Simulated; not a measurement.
**Ir: a line through a two-coordinate scan**

How does the energy of Ir (P6_3/mmc, No. 194; 2 atoms in the cell) vary with total spin moment of the cell, held fixed, at volume per atom = 16.65 Å³?

This is Ir in the hcp structure; at room conditions it is fcc.

Program: an electronic-structure code. Level of theory: DFT PBEsol, scalar-relativistic, plane waves, PAW. These are calculated values, not measurements.

28 further runs of the same task are left out: 1 for a known fault of the program, 27 set aside as unsound or not needed. Runs told in other sessions of the task aren't counted.

## 1. The starting structure

It takes space group P6_3/mmc (No. 194, hexagonal). Conventional cell: a = 2.719 Å, b = 2.719 Å, c = 4.408 Å, α = 90.00°, β = 90.00°, γ = 120.00°. Ir (site symmetry -6m2) has 12 Ir at 2.71 to 2.72 Å in its first shell of neighbours.

Coordinates:

```
CELL_PARAMETERS angstrom
2.71883 0.00000 0.00000
-1.35942 2.35458 0.00000
0.00000 0.00000 4.40807
ATOMIC_POSITIONS crystal
Ir 0.66667 0.33333 0.75000
Ir 0.33333 0.66667 0.25000
```

It goes back to an entry of the Materials Project, which need not be the stable form.

This cell was relaxed beforehand with the same method: volume 14.11 Å³/atom, gap on the mesh none (metal).

## 2. Plan of the line

The energy is mapped over volume and a fixed ferromagnetic moment.

- volume per atom: 7 values from 11.57 to 16.65 Å³
- total spin moment of the cell, held fixed: 9 values from 0.0 to 1.6 μB

Nothing else is relaxed (shape and fractional coordinates fixed). Points are written as (first, second).

## 3. Grid point (16.65 Å³, 0.0 μB)

File input.yaml:

```yaml
crystal:
  lattice:
    - [2.8730332727, 0.0, 0.0]
    - [-1.4365166364, 2.4881198, 0.0]
    - [0.0, 0.0, 4.6580720957]
  atoms:
    - { symbol: Ir, position: [0.6666666667, 0.3333333333, 0.75] }
    - { symbol: Ir, position: [0.3333333333, 0.6666666667, 0.25] }
basis:
  ecutwfc: 420
kpoints:
  mp_grid: { grid: [21, 21, 12] }
hamiltonian:
  xc: pbesol
  pseudopotentials: { kind: paw, paw: { folder: soft_1 } }
scf:
  occupations: { method: gaussian, width: 0.15 }
  lower_state_search: "off"
output:
  forces: true
  stress: true
  eigenvalues: true
```

The run is started by

```console
dft run input.yaml --threads 2 --pin off --max-ram 4096MiB --backend cpu --events-out ev --progress --plain --runs-dir out
```

What it wrote (excerpt; [...] marks lines left out):

```text
Warning: <dir> the record states the generating functional pbe (its physics header spells it `PBE`), which answers neither for hamiltonian.xc's functional nor for the pbesol family's — results may be inconsistent (PPs are generated against a specific XC)
Warning: RAYON_NUM_THREADS=2 ignored (pool sized by the plan → 2); use --threads N
[...]
Pseudopotentials: kind: paw
Pseudopotential: Ir, paw, valence charge 17, recommended cutoff 420 eV (normal), <dir>
Functional definition: PBEsol
[...]
Crystal: 2 atoms, lattice volume = 33.298 Å³
Basis set: ecut = 420 eV, 663 PW (Γ), exchange–correlation on 40×40×64 points (8 copies of the dense FFT grid, shifted against one another)
Bands: 21, of which v1, the nominal top of the filled ones, is band 17 counted from 1 (16 counted from 0)
Symmetry: 24 space group operations
Space group: P63/mmc (ITA 194), of the structure as read, at distance tolerance 3.2e-5 Å
k-points: 336 of 5292
[...]
SCF iter   1: F=—  HF=-23600.149487 eV  |F-HF|=—  |Δ(HF+E_count)|=         —  Δρ=4.10e-2  dr2=5.79e-1  ethr=3.10e-3  ⟨swp⟩=4.3  Hψ=26364  notcnv=0
[...]
SCF iter   7: F=-23599.966551 eV  HF=-23599.966551 eV  |F-HF|=7.28e-11  |Δ(HF+E_count)|=   3.69e-9  Δρ=1.74e-6  dr2=5.94e-10  ethr=1.37e-10  ⟨swp⟩=2.0  Hψ=22203  notcnv=0
[...]
SCF converged after 7 iterations
Free energy (F): -23599.966551 eV
[...]
E sigma→0 (E₀):  -23599.949673 eV
Entropy (-TS):   -0.033754 eV (-16.877 meV/atom)
Fermi energy:    20.849184 eV
[...]
--- Forces (eV/Å), atoms counted from 1 ---
  atom   1  Ir     0.00000000    -0.00000000     0.00000000
  atom   2  Ir    -0.00000000     0.00000000     0.00000000
[...]
--- Stress (GPa, compression-positive) ---
      -41.148084       0.000000       0.000000
        0.000000     -41.148084       0.000000
        0.000000       0.000000     -41.941976
  P = ⅓ Tr σ = -41.4127 GPa (-414.127 kbar)
--- Band table (eV; the first three rows and the last of 336) ---
  k-point 0: bands = ["-71.7551", "-71.7244", "-28.7173", "-28.3261", "-28.3261", "-28.2734", "-28.2598", "-28.2598", "11.2165", "14.2107", "17.7622", "17.8563", "17.8563", "18.3598", "18.3598", "18.9860", "18.9860", "20.4213", "21.0611", "21.0611", "26.4959"]
[...]
```

It took 10 s on 2 threads of Arm Neoverse N1, shared host; peak memory 0.43 GiB.

## 4. The run at (16.65 Å³, 0.2 μB)

input.yaml, as its differences from that of step 3:

```diff
@@ -6,4 +6,4 @@
   atoms:
-    - { symbol: Ir, position: [0.6666666667, 0.3333333333, 0.75] }
-    - { symbol: Ir, position: [0.3333333333, 0.6666666667, 0.25] }
+    - { symbol: Ir, position: [0.6666666667, 0.3333333333, 0.75], spin: 0.1 }
+    - { symbol: Ir, position: [0.3333333333, 0.6666666667, 0.25], spin: 0.1 }
 basis:
@@ -22 +22,6 @@
   eigenvalues: true
+  populations: true
+magnetization:
+  spin_polarized: true
+  initial_magnetization: 0.2
+  spin_locking: { lock_magnetization: hard }
```

The run is started by

```console
dft run input.yaml --threads 2 --pin off --max-ram 4096MiB --backend cpu --events-out ev --progress --plain --runs-dir out
```

What it wrote (excerpt; [...] marks lines left out):

```text
[...]
SCF converged after 7 iterations
Stability checked in part: among states of this total moment the steps that led to this state did not find it unstable. No probe was made; neither looks for a lower state of another moment (fixed_total_moment; see scf.lower_state_search)
Magnetization: 0.2000 μB (17.1000 up, 16.9000 down)
Absolute magnetization: 0.2016 μB (∫|ρ↑−ρ↓|, with the PAW one-centre terms)
Spin contamination: 0.0001 ħ² per cell (⟨S²⟩ above its minimum at these occupations)
Per-site moments (μB) at R_I (Å): [(0.0974657023730846, 1.1794794623059939), (0.09746570237308472, 1.1794794623059939)]
Free energy (F): -23599.963364 eV
[...]
E sigma→0 (E₀):  -23599.946233 eV
Entropy (-TS):   -0.034261 eV (-17.130 meV/atom)
Fermi energy:    20.846957 (↑ 20.878717, ↓ 20.815197) eV
[...]
--- Forces (eV/Å), atoms counted from 1 ---
  atom   1  Ir     0.00000000    -0.00000000     0.00000000
  atom   2  Ir    -0.00000000     0.00000000     0.00000000
[...]
--- Stress (GPa, compression-positive) ---
      -41.066740       0.000000       0.000000
        0.000000     -41.066740       0.000000
        0.000000       0.000000     -41.923152
  P = ⅓ Tr σ = -41.3522 GPa (-413.522 kbar)
--- Band table (eV; the first three rows and the last of 672) ---
  k-point 0 ↑: bands = ["-71.7810", "-71.7503", "-28.7502", "-28.3575", "-28.3575", "-28.3067", "-28.2913", "-28.2913", "11.2057", "14.1898", "17.7306", "17.8262", "17.8262", "18.3288", "18.3288", "18.9523", "18.9523", "20.4148", "21.0249", "21.0249", "26.4672", "34.7233"]
[...]
--- Löwdin populations: 2 sites ---
  site symbol       q [e]    m [muB]
     0     Ir     16.7956     0.1010
     1     Ir     16.7956     0.1010
  spilling = 0.012026 (of n_electrons = 34.000000)
```

Run time: 25 s. Hardware: 2 threads of Arm Neoverse N1, shared host; peak memory 0.55 GiB.

## 5. Point (16.65 Å³, 0.6 μB)

input.yaml, as its differences from that of step 4:

```diff
@@ -6,4 +6,4 @@
   atoms:
-    - { symbol: Ir, position: [0.6666666667, 0.3333333333, 0.75], spin: 0.1 }
-    - { symbol: Ir, position: [0.3333333333, 0.6666666667, 0.25], spin: 0.1 }
+    - { symbol: Ir, position: [0.6666666667, 0.3333333333, 0.75], spin: 0.3 }
+    - { symbol: Ir, position: [0.3333333333, 0.6666666667, 0.25], spin: 0.3 }
 basis:
@@ -25,3 +25,3 @@
   spin_polarized: true
-  initial_magnetization: 0.2
+  initial_magnetization: 0.6
   spin_locking: { lock_magnetization: hard }
```

The run is started by

```console
dft run input.yaml --threads 2 --pin off --max-ram 4096MiB --backend cpu --events-out ev --progress --plain --runs-dir out
```

What it wrote (excerpt; [...] marks lines left out):

```text
Warning: <dir> the record states the generating functional pbe (its physics header spells it `PBE`), which answers neither for hamiltonian.xc's functional nor for the pbesol family's — results may be inconsistent (PPs are generated against a specific XC)
Warning: output.stress: scf.convergence.dr2_threshold = 1e-7 eV (the SCF's general default) is looser than the 2e-10 eV advised for a printed stress (1e-10 eV for each atom of the cell: 2). What an SCF threshold leaves in a stress goes as its square root, and in the free energy as the [...]
Warning: RAYON_NUM_THREADS=2 ignored (pool sized by the plan → 2); use --threads N
[...]
[... 3 set-up lines as earlier in the session ...]
[...]
Crystal: 2 atoms, lattice volume = 33.298 Å³
Basis set: ecut = 420 eV, 663 PW (Γ), exchange–correlation on 40×40×64 points (8 copies of the dense FFT grid, shifted against one another)
Bands: 22, of which v1, the nominal top of the filled ones, is band 17 counted from 1 (16 counted from 0)
[... 1 set-up line as earlier in the session ...]
[...]
Magnetization: 0.6000 μB (17.3000 up, 16.7000 down)
Absolute magnetization: 0.6048 μB (∫|ρ↑−ρ↓|, with the PAW one-centre terms)
Spin contamination: 0.0004 ħ² per cell (⟨S²⟩ above its minimum at these occupations)
Per-site moments (μB) at R_I (Å): [(0.2924186336940365, 1.1794794623059939), (0.29241863369403664, 1.1794794623059939)]
Free energy (F): -23599.938380 eV
[...]
E sigma→0 (E₀):  -23599.920364 eV
Entropy (-TS):   -0.036031 eV (-18.015 meV/atom)
Fermi energy:    20.831576 (↑ 20.924350, ↓ 20.738801) eV
[...]
--- Forces (eV/Å), atoms counted from 1 ---
  atom   1  Ir     0.00000000    -0.00000000     0.00000000
  atom   2  Ir    -0.00000000     0.00000000     0.00000000
[...]
--- Stress (GPa, compression-positive) ---
      -40.507017       0.000000       0.000000
        0.000000     -40.507017       0.000000
        0.000000       0.000000     -41.660423
  P = ⅓ Tr σ = -40.8915 GPa (-408.915 kbar)
--- Band table (eV; the first three rows and the last of 672) ---
[... band rows left out ...]
[...]
--- Löwdin populations: 2 sites ---
  site symbol       q [e]    m [muB]
     0     Ir     16.7955     0.3030
     1     Ir     16.7955     0.3030
  spilling = 0.012032 (of n_electrons = 34.000000)
```

It took 25 s on 2 threads of Arm Neoverse N1, shared host; peak memory 0.55 GiB.

## 6. Grid point (16.65 Å³, 0.8 μB)

input.yaml, as its differences from that of step 5:

```diff
@@ -6,4 +6,4 @@
   atoms:
-    - { symbol: Ir, position: [0.6666666667, 0.3333333333, 0.75], spin: 0.3 }
-    - { symbol: Ir, position: [0.3333333333, 0.6666666667, 0.25], spin: 0.3 }
+    - { symbol: Ir, position: [0.6666666667, 0.3333333333, 0.75], spin: 0.4 }
+    - { symbol: Ir, position: [0.3333333333, 0.6666666667, 0.25], spin: 0.4 }
 basis:
@@ -25,3 +25,3 @@
   spin_polarized: true
-  initial_magnetization: 0.6
+  initial_magnetization: 0.8
   spin_locking: { lock_magnetization: hard }
```

The run is started by

```console
dft run input.yaml --threads 2 --pin off --max-ram 4096MiB --backend cpu --events-out ev --progress --plain --runs-dir out
```

What it wrote (excerpt; [...] marks lines left out):

```text
[...]
SCF converged after 7 iterations
Stability checked in part: among states of this total moment the steps that led to this state did not find it unstable. No probe was made; neither looks for a lower state of another moment (fixed_total_moment; see scf.lower_state_search)
Magnetization: 0.8000 μB (17.4000 up, 16.6000 down)
Absolute magnetization: 0.8063 μB (∫|ρ↑−ρ↓|, with the PAW one-centre terms)
Spin contamination: 0.0007 ħ² per cell (⟨S²⟩ above its minimum at these occupations)
Per-site moments (μB) at R_I (Å): [(0.38981478678519466, 1.1794794623059939), (0.3898147867851946, 1.1794794623059939)]
Free energy (F): -23599.916768 eV
[...]
E sigma→0 (E₀):  -23599.898541 eV
Entropy (-TS):   -0.036453 eV (-18.227 meV/atom)
Fermi energy:    20.819645 (↑ 20.943123, ↓ 20.696166) eV
[...]
--- Forces (eV/Å), atoms counted from 1 ---
  atom   1  Ir     0.00000000    -0.00000000     0.00000000
  atom   2  Ir    -0.00000000     0.00000000     0.00000000
[...]
--- Stress (GPa, compression-positive) ---
      -40.091548       0.000000       0.000000
        0.000000     -40.091548       0.000000
        0.000000       0.000000     -41.311627
  P = ⅓ Tr σ = -40.4982 GPa (-404.982 kbar)
--- Band table (eV; the first three rows and the last of 672) ---
  k-point 0 ↑: bands = ["-71.8505", "-71.8198", "-28.8400", "-28.4455", "-28.4455", "-28.3969", "-28.3793", "-28.3793", "11.1736", "14.1295", "17.6418", "17.7393", "17.7393", "18.2394", "18.2394", "18.8556", "18.8556", "20.3957", "20.9216", "20.9216", "26.3862", "34.7052"]
[...]
--- Löwdin populations: 2 sites ---
  site symbol       q [e]    m [muB]
     0     Ir     16.7954     0.4040
     1     Ir     16.7954     0.4040
  spilling = 0.012034 (of n_electrons = 34.000000)
```

Run time: 24 s. Hardware: 2 threads of Arm Neoverse N1, shared host; peak memory 0.54 GiB.

(Continued in part 2 of 2.)
